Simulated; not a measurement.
# WH₃ (quartet): PBE, BLYP, r2SCAN, PBE0, B3LYP over vertical spin and charge gaps and displaced geometries, def2-SVP

How well do these functionals follow the top wave-function level for WH₃ (quartet) over vertical spin and charge gaps and displaced geometries?

The runs use an electronic-structure code, Gaussian basis; def2-SVP, all electrons in the functionals.

To be run: PBE, BLYP, r2SCAN, PBE0, B3LYP, at charge 0, quartet; charge 0, doublet; charge 0, sextet; charge 1, triplet; charge 1, quintet; displaced geometry v1; displaced geometry v2 (not every functional at every point).

29 further runs of the same task are left out: 3 for a known fault of the program, 12 that didn't finish, 14 set aside as unsound or not needed.

**1. The geometry**

The geometry is a PBE0/def2-TZVP stationary point (not a proven minimum). No spin-orbit coupling is included. Elements past krypton take def2 core potentials.

4 atoms, charge 0, spin multiplicity 4.

Atoms are counted from 1 here; the program's logs count them from 0.

Bond lengths: W1–H2 1.710 Å, W1–H3 1.710 Å, W1–H4 1.710 Å. Angles: H2–W1–H3 112.3°, H2–W1–H4 112.3°, H3–W1–H4 112.3°.

No dispersion term is added. B3LYP takes the VWN-RPA correlation.

The geometry shown and the zero of energy belong to the point charge 0, quartet. The yardstick, UCCSD(T), and other wave-function levels (R restricted, U unrestricted, valence and pair active spaces) come from earlier runs.

**2. PBE, charge 0, quartet**

The input, in.yaml:

```yaml
crystal:
  periodic: [false, false, false]
  atoms:
    - {symbol: W, position_ang: [0.000018, 0.000018, -0.007849]}
    - {symbol: H, position_ang: [1.638941, 0.014192, 0.481052]}
    - {symbol: H, position_ang: [-0.834382, 1.411605, 0.478453]}
    - {symbol: H, position_ang: [-0.807904, -1.429056, 0.472050]}
basis:
  gaussian: {orbitals: def2-SVP}
magnetization: {spin_polarized: true, initial_magnetization: 3}
hamiltonian: {xc: {name: PBE}}
output: {orbitals: {seedname: orbitals}}
```

Started as:

```sh
> dft run in.yaml --threads 1 --pin off --events-out ev --progress --plain --max-ram 2393MiB
```

Output:

```text
Functional definition: PBE
  name "PBE"
  cite "Perdew, Burke & Ernzerhof, Phys. Rev. Lett. 77, 3865 (1996) doi:10.1103/PhysRevLett.77.3865"
  parent pbe
  parameter kappa = 0.804
  parameter beta = 0.06672455060314922
  exchange = pbe_x(kappa = kappa, mu = beta*pi^2/3)
  correlation = pbe_c(beta = beta)
481 factors; their error is unknown
mean field evaluation 1: about -1870.1430 eV, gradient 1.3e1 eV
mean field evaluation 2: about -1869.8061 eV, gradient 1.7e1 eV
mean field evaluation 4: about -1871.5084 eV, gradient 2.2e0 eV
mean field evaluation 8: about -1871.5124 eV, gradient 4.6e-2 eV
mean field -1871.51238092 eV, -68.7768114421 hartree, gradient 8.4e-6 eV, S^2 3.775840; 0 other end points of the search recorded, 0 dependent functions left out
reference -1871.51242887 eV, -68.7768132044 hartree; 10, 7 occupied and 37, 40 virtual orbitals, 481 factors
Total energy: -1871.51242887 eV, -68.7768132044 hartree
```

Run time: 2.8 s. Hardware: 1 thread of Intel Xeon at 2.50GHz, shared host.

From the report: ⟨S²⟩ of the determinant 3.776 (pure quartet: 3.75).

**3. PBE, charge 0, doublet**

in.yaml: that of step 2 with these lines changed.

```diff
@@ -9,3 +9,3 @@
   gaussian: {orbitals: def2-SVP}
-magnetization: {spin_polarized: true, initial_magnetization: 3}
+magnetization: {spin_polarized: true, initial_magnetization: 1}
 hamiltonian: {xc: {name: PBE}}
```

Launched as before.

Output (excerpt; [...] marks lines left out):

```text
Functional definition: PBE
  name "PBE"
  cite "Perdew, Burke & Ernzerhof, Phys. Rev. Lett. 77, 3865 (1996) doi:10.1103/PhysRevLett.77.3865"
  parent pbe
[...]
481 factors; their error is unknown
[...]
mean field -1870.84069813 eV, -68.7521275550 hartree, gradient 5.3e-6 eV, S^2 1.750860; 15 other end points of the search recorded, 0 dependent functions left out
reference -1870.84074478 eV, -68.7521292694 hartree; 9, 8 occupied and 38, 39 virtual orbitals, 481 factors
Total energy: -1870.84074478 eV, -68.7521292694 hartree
```

It took 31 s on 1 thread of Intel Xeon at 2.50GHz, shared host.

From the report: ⟨S²⟩ of the determinant 1.751 (pure doublet: 0.75). The determinant is far from a pure spin state, so its energy mixes those of several spin states (harmless only where they are near-degenerate, as at dissociation).

From charge 0, quartet: +15.5 kcal/mol.

**4. PBE, charge 0, sextet**

in.yaml: that of step 3 with these lines changed.

```diff
@@ -9,3 +9,3 @@
   gaussian: {orbitals: def2-SVP}
-magnetization: {spin_polarized: true, initial_magnetization: 1}
+magnetization: {spin_polarized: true, initial_magnetization: 5}
 hamiltonian: {xc: {name: PBE}}
```

Same command.

Output (excerpt; [...] marks lines left out):

```text
Functional definition: PBE
  name "PBE"
  cite "Perdew, Burke & Ernzerhof, Phys. Rev. Lett. 77, 3865 (1996) doi:10.1103/PhysRevLett.77.3865"
  parent pbe
[...]
481 factors; their error is unknown
[...]
mean field -1867.17000763 eV, -68.6172321671 hartree, gradient 2.5e-6 eV, S^2 8.759685; 17 other end points of the search recorded, 0 dependent functions left out
reference -1867.17006119 eV, -68.6172341354 hartree; 11, 6 occupied and 36, 41 virtual orbitals, 481 factors
Total energy: -1867.17006119 eV, -68.6172341354 hartree
```

Wall time 37 s (1 thread of Intel Xeon at 2.50GHz, shared host).

From the report: ⟨S²⟩ of the determinant 8.760 (pure sextet: 8.75).

From charge 0, quartet: +100.1 kcal/mol.

**5. PBE, charge 1, triplet**

in.yaml: that of step 4 with these lines changed.

```diff
@@ -9,3 +9,4 @@
   gaussian: {orbitals: def2-SVP}
-magnetization: {spin_polarized: true, initial_magnetization: 5}
+total_charge: 1
+magnetization: {spin_polarized: true, initial_magnetization: 2}
 hamiltonian: {xc: {name: PBE}}
```

The command is unchanged.

Output (excerpt; [...] marks lines left out):

```text
Functional definition: PBE
  name "PBE"
  cite "Perdew, Burke & Ernzerhof, Phys. Rev. Lett. 77, 3865 (1996) doi:10.1103/PhysRevLett.77.3865"
  parent pbe
[...]
481 factors; their error is unknown
[...]
mean field -1862.79356783 eV, -68.4564009709 hartree, gradient 7.7e-6 eV, S^2 2.018604; 7 other end points of the search recorded, 0 dependent functions left out
reference -1862.79360691 eV, -68.4564024070 hartree; 9, 7 occupied and 38, 40 virtual orbitals, 481 factors
Total energy: -1862.79360691 eV, -68.4564024070 hartree
```

It took 19 s on 1 thread of Intel Xeon at 2.50GHz, shared host.

From the report: ⟨S²⟩ of the determinant 2.019 (pure triplet: 2.00).

From charge 0, quartet: +201.1 kcal/mol.

**6. PBE, charge 1, quintet**

in.yaml: that of step 5 with these lines changed.

```diff
@@ -10,3 +10,3 @@
 total_charge: 1
-magnetization: {spin_polarized: true, initial_magnetization: 2}
+magnetization: {spin_polarized: true, initial_magnetization: 4}
 hamiltonian: {xc: {name: PBE}}
```

Same command.

Output (excerpt; [...] marks lines left out):

```text
Functional definition: PBE
  name "PBE"
  cite "Perdew, Burke & Ernzerhof, Phys. Rev. Lett. 77, 3865 (1996) doi:10.1103/PhysRevLett.77.3865"
  parent pbe
[...]
481 factors; their error is unknown
[...]
mean field -1860.61859668 eV, -68.3764722553 hartree, gradient 1.1e-5 eV, S^2 6.005972; 9 other end points of the search recorded, 0 dependent functions left out
reference -1860.61863483 eV, -68.3764736574 hartree; 10, 6 occupied and 37, 41 virtual orbitals, 481 factors
Total energy: -1860.61863483 eV, -68.3764736574 hartree
```

It took 22 s on 1 thread of Intel Xeon at 2.50GHz, shared host.

From the report: ⟨S²⟩ of the determinant 6.006 (pure quintet: 6.00).

From charge 0, quartet: +251.2 kcal/mol.

**7. PBE, displaced geometry v1**

The input, in.yaml:

```yaml
crystal:
  periodic: [false, false, false]
  atoms:
    - {symbol: W, position_ang: [0.000069, -0.000022, -0.007369]}
    - {symbol: H, position_ang: [1.638159, -0.001991, 0.470379]}
    - {symbol: H, position_ang: [-0.787200, 1.454733, 0.425166]}
    - {symbol: H, position_ang: [-0.863499, -1.448743, 0.448566]}
basis:
  gaussian: {orbitals: def2-SVP}
magnetization: {spin_polarized: true, initial_magnetization: 3}
hamiltonian: {xc: {name: PBE}}
output: {orbitals: {seedname: orbitals}}
```

Same command.

Output (excerpt; [...] marks lines left out):

```text
Functional definition: PBE
  name "PBE"
  cite "Perdew, Burke & Ernzerhof, Phys. Rev. Lett. 77, 3865 (1996) doi:10.1103/PhysRevLett.77.3865"
  parent pbe
[...]
481 factors; their error is unknown
[...]
mean field -1871.50327753 eV, -68.7764768989 hartree, gradient 7.5e-6 eV, S^2 3.776938; 0 other end points of the search recorded, 0 dependent functions left out
reference -1871.50332558 eV, -68.7764786647 hartree; 10, 7 occupied and 37, 40 virtual orbitals, 481 factors
Total energy: -1871.50332558 eV, -68.7764786647 hartree
```

Run time: 2.5 s. Hardware: 1 thread of Intel Xeon at 2.50GHz, shared host.

From the report: ⟨S²⟩ of the determinant 3.777 (pure quartet: 3.75).

From charge 0, quartet: +0.2 kcal/mol.

**8. PBE, displaced geometry v2**

The input, in.yaml:

```yaml
crystal:
  periodic: [false, false, false]
  atoms:
    - {symbol: W, position_ang: [0.001411, 0.000530, -0.008046]}
    - {symbol: H, position_ang: [1.475460, 0.023078, 0.492448]}
    - {symbol: H, position_ang: [-0.921242, 1.388067, 0.481669]}
    - {symbol: H, position_ang: [-0.811656, -1.507863, 0.493480]}
basis:
  gaussian: {orbitals: def2-SVP}
magnetization: {spin_polarized: true, initial_magnetization: 3}
hamiltonian: {xc: {name: PBE}}
output: {orbitals: {seedname: orbitals}}
```

The command is unchanged.

Output (excerpt; [...] marks lines left out):

```text
Functional definition: PBE
  name "PBE"
  cite "Perdew, Burke & Ernzerhof, Phys. Rev. Lett. 77, 3865 (1996) doi:10.1103/PhysRevLett.77.3865"
  parent pbe
[...]
481 factors; their error is unknown
[...]
mean field -1871.25810910 eV, -68.7674671250 hartree, gradient 6.7e-5 eV, S^2 3.775388; 0 other end points of the search recorded, 0 dependent functions left out
reference -1871.25815729 eV, -68.7674688962 hartree; 10, 7 occupied and 37, 40 virtual orbitals, 481 factors
Total energy: -1871.25815729 eV, -68.7674688962 hartree
```

Run time: 2.9 s. Hardware: 1 thread of Intel Xeon at 2.50GHz, shared host.

From the report: ⟨S²⟩ of the determinant 3.775 (pure quartet: 3.75).

From charge 0, quartet: +5.9 kcal/mol.

**9. BLYP, charge 0, quartet**

The input, in.yaml:

```yaml
crystal:
  periodic: [false, false, false]
  atoms:
    - {symbol: W, position_ang: [0.000018, 0.000018, -0.007849]}
    - {symbol: H, position_ang: [1.638941, 0.014192, 0.481052]}
    - {symbol: H, position_ang: [-0.834382, 1.411605, 0.478453]}
    - {symbol: H, position_ang: [-0.807904, -1.429056, 0.472050]}
basis:
  gaussian: {orbitals: def2-SVP}
magnetization: {spin_polarized: true, initial_magnetization: 3}
hamiltonian: {xc: {name: BLYP}}
```

The command is unchanged.

Output (excerpt; [...] marks lines left out):

```text
Functional definition: BLYP
  name "BLYP"
  cite "Becke, Phys. Rev. A 38, 3098 (1988) doi:10.1103/PhysRevA.38.3098"
  cite "Lee, Yang & Parr, Phys. Rev. B 37, 785 (1988) doi:10.1103/PhysRevB.37.785"
[...]
481 factors; their error is unknown
[...]
mean field -1870.14989878 eV, -68.7267411469 hartree, gradient 9.8e-6 eV, S^2 3.768537; 0 other end points of the search recorded, 0 dependent functions left out
reference -1870.15021229 eV, -68.7267526682 hartree; 10, 7 occupied and 37, 40 virtual orbitals, 481 factors
Total energy: -1870.15021229 eV, -68.7267526682 hartree
```

Run time: 3.1 s. Hardware: 1 thread of Intel Xeon at 2.50GHz, shared host.

From the report: ⟨S²⟩ of the determinant 3.769 (pure quartet: 3.75).

**10. BLYP, displaced geometry v2**

The input, in.yaml:

```yaml
crystal:
  periodic: [false, false, false]
  atoms:
    - {symbol: W, position_ang: [0.001411, 0.000530, -0.008046]}
    - {symbol: H, position_ang: [1.475460, 0.023078, 0.492448]}
    - {symbol: H, position_ang: [-0.921242, 1.388067, 0.481669]}
    - {symbol: H, position_ang: [-0.811656, -1.507863, 0.493480]}
basis:
  gaussian: {orbitals: def2-SVP}
magnetization: {spin_polarized: true, initial_magnetization: 3}
hamiltonian: {xc: {name: BLYP}}
```

Same command.

Output (excerpt; [...] marks lines left out):

```text
Functional definition: BLYP
  name "BLYP"
  cite "Becke, Phys. Rev. A 38, 3098 (1988) doi:10.1103/PhysRevA.38.3098"
  cite "Lee, Yang & Parr, Phys. Rev. B 37, 785 (1988) doi:10.1103/PhysRevB.37.785"
[...]
481 factors; their error is unknown
[...]
mean field -1869.88664456 eV, -68.7170667331 hartree, gradient 2.1e-5 eV, S^2 3.768063; 0 other end points of the search recorded, 0 dependent functions left out
reference -1869.88695772 eV, -68.7170782414 hartree; 10, 7 occupied and 37, 40 virtual orbitals, 481 factors
Total energy: -1869.88695772 eV, -68.7170782414 hartree
```

Wall time 3.2 s (1 thread of Intel Xeon at 2.50GHz, shared host).

From the report: ⟨S²⟩ of the determinant 3.768 (pure quartet: 3.75).

From charge 0, quartet: +6.1 kcal/mol.

**11. r2SCAN, charge 0, quartet**

The input, in.yaml:

```yaml
crystal:
  periodic: [false, false, false]
  atoms:
    - {symbol: W, position_ang: [0.000018, 0.000018, -0.007849]}
    - {symbol: H, position_ang: [1.638941, 0.014192, 0.481052]}
    - {symbol: H, position_ang: [-0.834382, 1.411605, 0.478453]}
    - {symbol: H, position_ang: [-0.807904, -1.429056, 0.472050]}
basis:
  gaussian: {orbitals: def2-SVP}
magnetization: {spin_polarized: true, initial_magnetization: 3}
hamiltonian: {xc: {name: r2SCAN}}
```

The command is unchanged.

Output (excerpt; [...] marks lines left out):

```text
Functional definition: r2SCAN
  name "r2SCAN"
  cite "Furness, Kaplan, Ning, Perdew & Sun, J. Phys. Chem. Lett. 11, 8208 (2020) doi:10.1021/acs.jpclett.0c02405"
  cite "Furness, Kaplan, Ning, Perdew & Sun, J. Phys. Chem. Lett. 11, 9248 (2020) doi:10.1021/acs.jpclett.0c03077"
  parent r2scan
[...]
481 factors; their error is unknown
[...]
mean field -1871.72623110 eV, -68.7846702914 hartree, gradient 8.0e-6 eV, S^2 3.787331; 0 other end points of the search recorded, 0 dependent functions left out
reference -1871.72625072 eV, -68.7846710123 hartree; 10, 7 occupied and 37, 40 virtual orbitals, 481 factors
Total energy: -1871.72625072 eV, -68.7846710123 hartree
```

Run time: 5.5 s. Hardware: 1 thread of Intel Xeon at 2.50GHz, shared host.

From the report: ⟨S²⟩ of the determinant 3.787 (pure quartet: 3.75).

**12. r2SCAN, charge 0, doublet**

in.yaml: that of step 11 with these lines changed.

```diff
@@ -9,3 +9,3 @@
   gaussian: {orbitals: def2-SVP}
-magnetization: {spin_polarized: true, initial_magnetization: 3}
+magnetization: {spin_polarized: true, initial_magnetization: 1}
 hamiltonian: {xc: {name: r2SCAN}}
```

The command is unchanged.

Output (excerpt; [...] marks lines left out):

```text
Functional definition: r2SCAN
  name "r2SCAN"
  cite "Furness, Kaplan, Ning, Perdew & Sun, J. Phys. Chem. Lett. 11, 8208 (2020) doi:10.1021/acs.jpclett.0c02405"
  cite "Furness, Kaplan, Ning, Perdew & Sun, J. Phys. Chem. Lett. 11, 9248 (2020) doi:10.1021/acs.jpclett.0c03077"
  parent r2scan
[...]
481 factors; their error is unknown
[...]
mean field -1871.01817417 eV, -68.7586496791 hartree, gradient 1.3e-5 eV, S^2 1.755634; 4 other end points of the search recorded, 0 dependent functions left out
reference -1871.01819407 eV, -68.7586504105 hartree; 9, 8 occupied and 38, 39 virtual orbitals, 481 factors
Total energy: -1871.01819407 eV, -68.7586504105 hartree
```

Run time: 18 s. Hardware: 1 thread of Intel Xeon at 2.50GHz, shared host.

From the report: ⟨S²⟩ of the determinant 1.756 (pure doublet: 0.75). The determinant is far from a pure spin state, so its energy mixes those of several spin states (harmless only where they are near-degenerate, as at dissociation).

From charge 0, quartet: +16.3 kcal/mol.

**13. r2SCAN, charge 0, sextet**

in.yaml: that of step 12 with these lines changed.

```diff
@@ -9,3 +9,4 @@
   gaussian: {orbitals: def2-SVP}
-magnetization: {spin_polarized: true, initial_magnetization: 1}
+magnetization: {spin_polarized: true, initial_magnetization: 5}
 hamiltonian: {xc: {name: r2SCAN}}
+output: {forces: true}
```

Same command.

Output:

```text
Functional definition: r2SCAN
  name "r2SCAN"
  cite "Furness, Kaplan, Ning, Perdew & Sun, J. Phys. Chem. Lett. 11, 8208 (2020) doi:10.1021/acs.jpclett.0c02405"
  cite "Furness, Kaplan, Ning, Perdew & Sun, J. Phys. Chem. Lett. 11, 9248 (2020) doi:10.1021/acs.jpclett.0c03077"
  parent r2scan
  parameter k0 = 0.174
  parameter k1 = 0.065
  parameter a1 = 4.9479
  exchange = r2scan_x(k0 = k0, k1 = k1, a1 = a1)
  correlation = r2scan_c
481 factors; their error is unknown
mean field evaluation 1: about -1865.7752 eV, gradient 1.3e1 eV
mean field evaluation 2: about -1861.2282 eV, gradient 2.8e1 eV
mean field evaluation 4: about -1866.1160 eV, gradient 1.1e1 eV
mean field evaluation 8: about -1867.3142 eV, gradient 1.0e0 eV
mean field evaluation 16: about -1867.3029 eV, gradient 2.2e-2 eV
mean field evaluation 32: about -1867.3030 eV, gradient 2.6e-4 eV
mean field evaluation 64: about -1867.2915 eV, gradient 1.1e-5 eV
mean field evaluation 96: about -1867.2927 eV, gradient 2.3e-1 eV
mean field evaluation 128: about -1867.0708 eV, gradient 1.3e0 eV
mean field evaluation 160: about -1867.2291 eV, gradient 2.7e0 eV
mean field evaluation 192: about -1867.2987 eV, gradient 1.1e-1 eV
mean field -1867.30296402 eV, -68.6221182243 hartree, gradient 2.8e-6 eV, S^2 8.762831; 17 other end points of the search recorded, 0 dependent functions left out
the calculation of the forces begins
reference -1867.30298783 eV, -68.6221190992 hartree; 11, 6 occupied and 36, 41 virtual orbitals, 481 factors
WARN: the results are in doubt because the forces break the atoms' symmetry
Total energy: -1867.30298783 eV, -68.6221190992 hartree
Atom 0 at     0.000018     0.000018    -0.007849 Å, force     0.555098    -0.937147    -0.618955 eV/Å
Atom 1 at     1.638941     0.014192     0.481052 Å, force     0.610109    -0.972388     0.097826 eV/Å
Atom 2 at    -0.834382     1.411605     0.478453 Å, force    -1.720531     2.915935     0.423492 eV/Å
Atom 3 at    -0.807904    -1.429056     0.472050 Å, force     0.555324    -1.006401     0.097637 eV/Å
Dipole moment:    -0.213234     0.362167    -0.160455 e Å
In doubt: the forces break the atoms' symmetry
```

It took 76 s on 1 thread of Intel Xeon at 2.50GHz, shared host.

From the report: ⟨S²⟩ of the determinant 8.763 (pure sextet: 8.75). Mind the lines of doubt at the end of the log.

From charge 0, quartet: +102.0 kcal/mol.

**14. r2SCAN, charge 1, triplet**

in.yaml: that of step 13 with these lines changed.

```diff
@@ -9,4 +9,4 @@
   gaussian: {orbitals: def2-SVP}
-magnetization: {spin_polarized: true, initial_magnetization: 5}
+total_charge: 1
+magnetization: {spin_polarized: true, initial_magnetization: 2}
 hamiltonian: {xc: {name: r2SCAN}}
-output: {forces: true}
```

Same command.

Output (excerpt; [...] marks lines left out):

```text
Functional definition: r2SCAN
  name "r2SCAN"
  cite "Furness, Kaplan, Ning, Perdew & Sun, J. Phys. Chem. Lett. 11, 8208 (2020) doi:10.1021/acs.jpclett.0c02405"
  cite "Furness, Kaplan, Ning, Perdew & Sun, J. Phys. Chem. Lett. 11, 9248 (2020) doi:10.1021/acs.jpclett.0c03077"
  parent r2scan
[...]
481 factors; their error is unknown
[...]
mean field -1862.86706560 eV, -68.4591019642 hartree, gradient 6.4e-6 eV, S^2 2.026347; 8 other end points of the search recorded, 0 dependent functions left out
reference -1862.86707664 eV, -68.4591023700 hartree; 9, 7 occupied and 38, 40 virtual orbitals, 481 factors
Total energy: -1862.86707664 eV, -68.4591023700 hartree
```

Run time: 77 s. Hardware: 1 thread of Intel Xeon at 2.50GHz, shared host.

From the report: ⟨S²⟩ of the determinant 2.026 (pure triplet: 2.00).

From charge 0, quartet: +204.3 kcal/mol.

**15. r2SCAN, charge 1, quintet**

in.yaml: that of step 14 with these lines changed.

```diff
@@ -10,3 +10,3 @@
 total_charge: 1
-magnetization: {spin_polarized: true, initial_magnetization: 2}
+magnetization: {spin_polarized: true, initial_magnetization: 4}
 hamiltonian: {xc: {name: r2SCAN}}
```

The command is unchanged.

Output (excerpt; [...] marks lines left out):

```text
Functional definition: r2SCAN
  name "r2SCAN"
  cite "Furness, Kaplan, Ning, Perdew & Sun, J. Phys. Chem. Lett. 11, 8208 (2020) doi:10.1021/acs.jpclett.0c02405"
  cite "Furness, Kaplan, Ning, Perdew & Sun, J. Phys. Chem. Lett. 11, 9248 (2020) doi:10.1021/acs.jpclett.0c03077"
  parent r2scan
[...]
481 factors; their error is unknown
[...]
mean field -1860.71845511 eV, -68.3801419849 hartree, gradient 3.0e-6 eV, S^2 6.009589; 9 other end points of the search recorded, 0 dependent functions left out
reference -1860.71846663 eV, -68.3801424085 hartree; 10, 6 occupied and 37, 41 virtual orbitals, 481 factors
Total energy: -1860.71846663 eV, -68.3801424085 hartree
```

Wall time 28 s (1 thread of Intel Xeon at 2.50GHz, shared host).

From the report: ⟨S²⟩ of the determinant 6.010 (pure quintet: 6.00).

From charge 0, quartet: +253.8 kcal/mol.

**16. r2SCAN, displaced geometry v1**

The input, in.yaml:

```yaml
crystal:
  periodic: [false, false, false]
  atoms:
    - {symbol: W, position_ang: [0.000069, -0.000022, -0.007369]}
    - {symbol: H, position_ang: [1.638159, -0.001991, 0.470379]}
    - {symbol: H, position_ang: [-0.787200, 1.454733, 0.425166]}
    - {symbol: H, position_ang: [-0.863499, -1.448743, 0.448566]}
basis:
  gaussian: {orbitals: def2-SVP}
magnetization: {spin_polarized: true, initial_magnetization: 3}
hamiltonian: {xc: {name: r2SCAN}}
```

The command is unchanged.

Output (excerpt; [...] marks lines left out):

```text
Functional definition: r2SCAN
  name "r2SCAN"
  cite "Furness, Kaplan, Ning, Perdew & Sun, J. Phys. Chem. Lett. 11, 8208 (2020) doi:10.1021/acs.jpclett.0c02405"
  cite "Furness, Kaplan, Ning, Perdew & Sun, J. Phys. Chem. Lett. 11, 9248 (2020) doi:10.1021/acs.jpclett.0c03077"
  parent r2scan
[...]
481 factors; their error is unknown
[...]
mean field -1871.71562394 eV, -68.7842804855 hartree, gradient 2.7e-5 eV, S^2 3.789460; 0 other end points of the search recorded, 0 dependent functions left out
reference -1871.71564357 eV, -68.7842812066 hartree; 10, 7 occupied and 37, 40 virtual orbitals, 481 factors
Total energy: -1871.71564357 eV, -68.7842812066 hartree
```

It took 5.5 s on 1 thread of Intel Xeon at 2.50GHz, shared host.

From the report: ⟨S²⟩ of the determinant 3.789 (pure quartet: 3.75).

From charge 0, quartet: +0.2 kcal/mol.

[end of part 1 of 3]
